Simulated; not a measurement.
# TiSi: energy and stress against strain, part 2 of 2

The task, for TiSi: see how energy and stress answer to the strain pattern (1, 1, 0, 0, 0, 0).

DFT LDA, scalar-relativistic, plane waves, PAW. Earlier steps stand in the parts before.

## Step 7: At ε = -0.0200

Contents of input.yaml:

```yaml
crystal:
  lattice:
    - [3.72297002, 0.0, 0.0]
    - [0.0, 1.77056306, 2.139481]
    - [0.0, -1.77056306, 2.139481]
  atoms:
    - { symbol: Ti, position: [0.0, 0.044836, 0.044836] }
    - { symbol: Si, position: [0.5, 0.556664, 0.556664] }
basis:
  ecutwfc: 420
kpoints:
  mp_grid: { grid: [12, 18, 18] }
hamiltonian:
  xc: lda
scf:
  occupations: { method: gaussian, width: 0.15 }
output:
  forces: true
  stress: true
  eigenvalues: true
```

On the command line:

```bash
> dft run input.yaml --threads 1 --pin off --max-ram 1228MiB --backend cpu --events-out ev --progress --plain --runs-dir out
```

What it wrote:

```text
Warning: RAYON_NUM_THREADS=1 ignored (pool sized by the plan → 1); use --threads N
Engine: dft, aarch64-unknown-linux-gnu
Pseudopotentials: kind: paw
Pseudopotential: Ti, paw, valence charge 12, recommended cutoff 420 eV (normal), Ti.paw
Pseudopotential: Si, paw, valence charge 4, recommended cutoff 420 eV (normal), Si.paw
Functional definition: SPW92
  exchange = slater_x
  correlation = pw_c
Crystal: 2 atoms, lattice volume = 28.206 Å³
Basis set: ecut = 420 eV, 559 PW (Γ)
Bands: 12, of which v1, the nominal top of the filled ones, is band 8 counted from 1 (7 counted from 0)
Symmetry: 4 space group operations
Space group: Amm2 (ITA 38), of the structure as read, at distance tolerance 3.0e-5 Å
k-points: 637 of 3888 (time reversal used)
Non-local potential: Ti, projectors of the file, l = 0: 3, l = 1: 2, l = 2: 3, l = 3: 1
Non-local potential: Si, projectors of the file, l = 0: 2, l = 1: 2, l = 2: 2
PAW form: soft (Blöchl's): semilocal exchange-correlation on the pseudo side does not see the compensation charge
PAW frozen core: Ti, regenerated for the run's functional, and the local potential with it (the file was generated under x = pbe(κ = 0.804, μ = 0.2195149727645171), c = pbe(β = 0.06672455060314922))
PAW frozen core: Si, regenerated for the run's functional, and the local potential with it (the file was generated under x = pbe(κ = 0.804, μ = 0.2195149727645171), c = pbe(β = 0.06672455060314922))
PAW one-centre angular grid: Ti, 590 points (default); XC on 64 Gauss nodes
PAW one-centre angular grid: Si, 110 points (default); XC on 64 Gauss nodes
Initial density: superposition of atomic densities (neutral atoms: chi_scale 0, normalization atom), corrected by the library's trained network
Initial wavefunctions: pseudopotential atomic-orbital guess
Functional: x = slater, c = lda
SCF iter   1: F=—  HF=-3060.200578 eV  |F-HF|=—  |Δ(HF+E_count)|=         —  Δρ=6.52e-3  dr2=6.28e-3  ethr=1.77e-3  ⟨swp⟩=5.0  Hψ=40965  notcnv=0
preconditioner: auto → none  [metal: Δε(μ)=0.003 eV  Ē_g=6.319 eV  σ=0.150 eV  W_gap=0.01  n_scr=6 (ndim 8)  ℏωp=19.8 eV  f_vac=0.000  D(μ)=1.16/eV (n_scr^D=6)  sad-step TF]
SCF iter   2: F=—  HF=-3060.199065 eV  |F-HF|=—  |Δ(HF+E_count)|=   1.51e-3  Δρ=3.56e-3  dr2=2.06e-3  ethr=3.92e-5  ⟨swp⟩=1.0  Hψ=12740  notcnv=0
SCF iter   3: F=—  HF=-3060.198562 eV  |F-HF|=—  |Δ(HF+E_count)|=   5.04e-4  Δρ=3.12e-4  dr2=1.82e-5  ethr=1.29e-5  ⟨swp⟩=1.9  Hψ=10010  notcnv=0
SCF iter   4: F=—  HF=-3060.198558 eV  |F-HF|=—  |Δ(HF+E_count)|=   3.76e-6  Δρ=5.67e-5  dr2=1.01e-6  ethr=1.14e-7  ⟨swp⟩=2.9  Hψ=12943  notcnv=0
iter 5 did not close the SCF: its close was put off for the readings that it lacked (scf_convergence_deferred on its scf_iter line)
SCF iter   5: F=-3060.198558 eV  HF=-3060.198558 eV  |F-HF|=4.21e-9  |Δ(HF+E_count)|=   3.56e-7  Δρ=1.12e-5  dr2=2.89e-8  ethr=6.29e-9  ⟨swp⟩=2.4  Hψ=12115  notcnv=0
SCF iter   6: F=-3060.198558 eV  HF=-3060.198558 eV  |F-HF|=1.82e-10  |Δ(HF+E_count)|=   6.53e-9  Δρ=1.72e-6  dr2=5.47e-10  ethr=1.80e-10  ⟨swp⟩=2.0  Hψ=24654  notcnv=0
SCF 1 converged in 6 iterations: F = -3060.198558 eV  dr2 = 5.47e-10
SCF converged after 6 iterations
Free energy (F): -3060.198558 eV
Harris-Foulkes:  -3060.198558 eV  (|F-HF|=1.82e-10)
Internal energy: -3060.185369 eV  (E = F + TS)
E sigma→0 (E₀):  -3060.191963 eV
Entropy (-TS):   -0.013188 eV (-6.594 meV/atom)
Fermi energy:    13.572714 eV
--- Per-component energies (eV) ---
  E_band       = -121.231079
  E_kinetic    = 318.485646
  E_local      = -941.826627  (includes V_loc(G=0)·N_el)
  E_nonlocal   = 39.158294
  E_hartree    = 405.430298
  E_xc         = -154.238788
  E_vxc        = -172.396052  (∫ρ·V_xc dr)
  E_paw        = -1485.709615  (= ΣΔE_a)
  E_vpaw       = -175.513261  (= ΣTr[D̂ρ^β])
  E_aug_tail   = 0.000116  (compensation charges beyond the density's cutoff)
  E_ewald      = -1241.894973
  E_core_change = 0.410281  (= ΣΔE_core)
  E_smearing   = -0.013188  (= −TS)
  E_closure    = 0.000000  (closes the sum)
  Σ components = -3060.198558   (vs F -3060.198558, Δ=0.00e0)
--- Forces (eV/Å), atoms counted from 1 ---
  atom   1  Ti     0.00000000     0.00000000     0.03560602
  atom   2  Si     0.00000000     0.00000000    -0.03559790
  max |Σ_I F_I| component: 8.12e-6 eV/Å
--- Stress (GPa, compression-positive) ---
       -0.232944       0.000000       0.000000
        0.000000      -0.706029       0.000000
        0.000000       0.000000      -5.080442
  P = ⅓ Tr σ = -2.0065 GPa (-20.065 kbar)
--- Band table (eV; the first three rows and the last of 637) ---
  k-point 0: bands = ["-42.4003", "-19.1278", "-18.7082", "-18.5804", "1.8243", "11.1863", "12.2303", "12.5368", "15.2408", "16.0559", "16.3810", "18.8841"]
  k-point 1: bands = ["-42.3979", "-19.1255", "-18.7170", "-18.5894", "1.8883", "11.2361", "12.1668", "12.5346", "15.3195", "16.0668", "16.3071", "18.5573"]
  k-point 2: bands = ["-42.3911", "-19.1186", "-18.7505", "-18.6070", "2.0790", "11.3732", "11.9970", "12.4986", "15.5187", "16.1187", "16.1234", "17.6699"]
  k-point 636: bands = ["-42.2492", "-19.1947", "-19.0858", "-19.0195", "8.5367", "9.6774", "10.3552", "10.4278", "15.8264", "16.1098", "16.6444", "17.8935"]
```

Wall time 36 s (1 thread of an Arm CPU, shared host); peak memory 0.56 GiB.

## Step 8: At ε = 0.0100

Edit input.yaml of step 7 so:

```diff
@@ -2,5 +2,5 @@
   lattice:
-    - [3.72297002, 0.0, 0.0]
-    - [0.0, 1.77056306, 2.139481]
-    - [0.0, -1.77056306, 2.139481]
+    - [3.83693849, 0.0, 0.0]
+    - [0.0, 1.82476397, 2.139481]
+    - [0.0, -1.82476397, 2.139481]
   atoms:
```

On the command line:

```bash
> dft run input.yaml --threads 1 --pin off --max-ram 1228MiB --backend cpu --events-out ev --progress --plain --runs-dir out
```

What it wrote:

```text
[... 32 lines left out ...]
SCF 1 converged in 6 iterations: F = -3060.133864 eV  dr2 = 1.12e-9
SCF converged after 6 iterations
Free energy (F): -3060.133864 eV
Harris-Foulkes:  -3060.133864 eV  (|F-HF|=6.43e-10)
Internal energy: -3060.120806 eV  (E = F + TS)
E sigma→0 (E₀):  -3060.127335 eV
Entropy (-TS):   -0.013058 eV (-6.529 meV/atom)
Fermi energy:    12.711006 eV
--- Per-component energies (eV) ---
  E_band       = -135.851470
  E_kinetic    = 315.393815
  E_local      = -976.906979  (includes V_loc(G=0)·N_el)
  E_nonlocal   = 38.745840
  E_hartree    = 416.376179
  E_xc         = -153.027043
  E_vxc        = -170.834614  (∫ρ·V_xc dr)
  E_paw        = -1485.329649  (= ΣΔE_a)
  E_vpaw       = -175.002343  (= ΣTr[D̂ρ^β])
  E_aug_tail   = 0.000118  (compensation charges beyond the density's cutoff)
  E_ewald      = -1215.783369
  E_core_change = 0.410281  (= ΣΔE_core)
  E_smearing   = -0.013058  (= −TS)
  E_closure    = 0.000000  (closes the sum)
  Σ components = -3060.133864   (vs F -3060.133864, Δ=0.00e0)
--- Forces (eV/Å), atoms counted from 1 ---
  atom   1  Ti     0.00000000     0.00000000     0.02410790
  atom   2  Si     0.00000000     0.00000000    -0.02409908
  max |Σ_I F_I| component: 8.81e-6 eV/Å
--- Stress (GPa, compression-positive) ---
      -10.834959       0.000000       0.000000
        0.000000     -10.566901       0.000000
        0.000000       0.000000      -9.969101
  P = ⅓ Tr σ = -10.4570 GPa (-104.570 kbar)
--- Band table (eV; the first three rows and the last of 637) ---
  k-point 0: bands = ["-43.4422", "-20.1551", "-19.7601", "-19.6517", "1.2143", "10.3936", "11.1081", "11.6540", "14.3068", "14.9470", "15.4576", "17.7379"]
  k-point 1: bands = ["-43.4402", "-20.1531", "-19.7678", "-19.6594", "1.2753", "10.4432", "11.0636", "11.6558", "14.3664", "14.9577", "15.3847", "17.3833"]
  k-point 2: bands = ["-43.4344", "-20.1472", "-19.7970", "-19.6741", "1.4570", "10.5805", "10.9410", "11.6325", "14.5224", "15.0050", "15.1990", "16.4625"]
  k-point 636: bands = ["-43.3133", "-20.1792", "-20.1113", "-20.0546", "8.0148", "9.0252", "9.4655", "9.4954", "14.7409", "15.2800", "15.4927", "16.6353"]
```

Run time: 37 s. Hardware: 1 thread of an Arm CPU, shared host; peak memory 0.58 GiB.

## Step 9: The scan collected

Collected from the runs (energy zero: the undisturbed cell):

```
      ε  ΔE (meV/atom)  stress on the pattern (GPa)  pressure (GPa)
-0.0400           -1.6                       -17.12             5.3
-0.0200          -15.3                         0.94            -2.0
 0.0000            0.0                        15.37            -7.9
 0.0100           17.0                        21.40           -10.5
 0.0300           66.8                        31.40           -14.7
```

## Step 10: Summary of results

The summary covers parts 1 to 2.

| quantity | value |
| --- | --- |
| slope of the stress at ε = 0, from the points at -0.0200, 0 and 0.0100 | 642 GPa |

In words: From the stress slope, C11 + C22 + 2 C12 is about 642 GPa with the ions clamped; letting the atoms relax could not make it stiffer. The reference stands under -7.9 GPa, so this is no zero-stress constant. The undisturbed cell is not the lowest point: the energy is 15.3 meV/atom lower at ε = -0.0200; the cell was taken as given and not relaxed at this level.
